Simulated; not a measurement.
TeAs: convergence with xc grid

Input of the first run (xc grid 1); the others differ in this setting and in those tied to it:

File input.yaml:

```yaml
crystal:
  lattice:
    - [0.0, 2.967667, 2.967667]
    - [2.967667, 0.0, 2.967667]
    - [2.967667, 2.967667, 0.0]
  atoms:
    - { symbol: Te, position: [0.5, 0.5, 0.5] }
    - { symbol: As, position: [0.0, 0.0, 0.0] }
hamiltonian:
  xc: r2scan
  pseudopotentials: { kind: nc, accuracy: stringent }
kpoints:
  mp_grid: { grid: [7, 7, 7] }
scf:
  occupations: { method: methfessel_paxton, width: 0.1 }
output:
  forces: true
  stress: true
  eigenvalues: true
basis:
  xc_grid: 1
```

Potentials or basis: PseudoDojo stringent (PBE files).

Run with:

```sh
$ dft run input.yaml --threads 2 --pin off --max-ram 5632MiB --backend cpu --events-out ev --progress --plain --runs-dir out
```

The cell comes from a database or a generator and needn't be the stable form of this composition.

Hardware: 2 threads of AMD EPYC 9R45 96-Core Processor (Zen 5) (shared host).

```
xc grid  energy less the tightest run, at zero smearing (meV/atom)  pressure (GPa)  SCF cycles  CPU time (s)  peak memory (GiB)
      1                                                      -0.69           -1.08           7           5.6               0.59
      2                                                       0.00           -1.13           7           5.5               0.62
      3                                                       0.00           -1.13           7           5.7               0.73
      4                                                       0.00           -1.13           7           6.4               0.99
      5                                                       0.00           -1.13           7           7.1                1.4
```

Against the tightest run, the energy stays within 1 meV/atom from 1 on; the pressure stays within 0.1 GPa from 1 on. The tightest run that finished is the yardstick and may itself not be fully converged.

Caveat, for the tightest run too: the meta-GGA runs on potentials made for a GGA; the potentials were made for another functional, which shifts forces and pressure. The run has no spin-orbit coupling, so splittings on Te are missing.
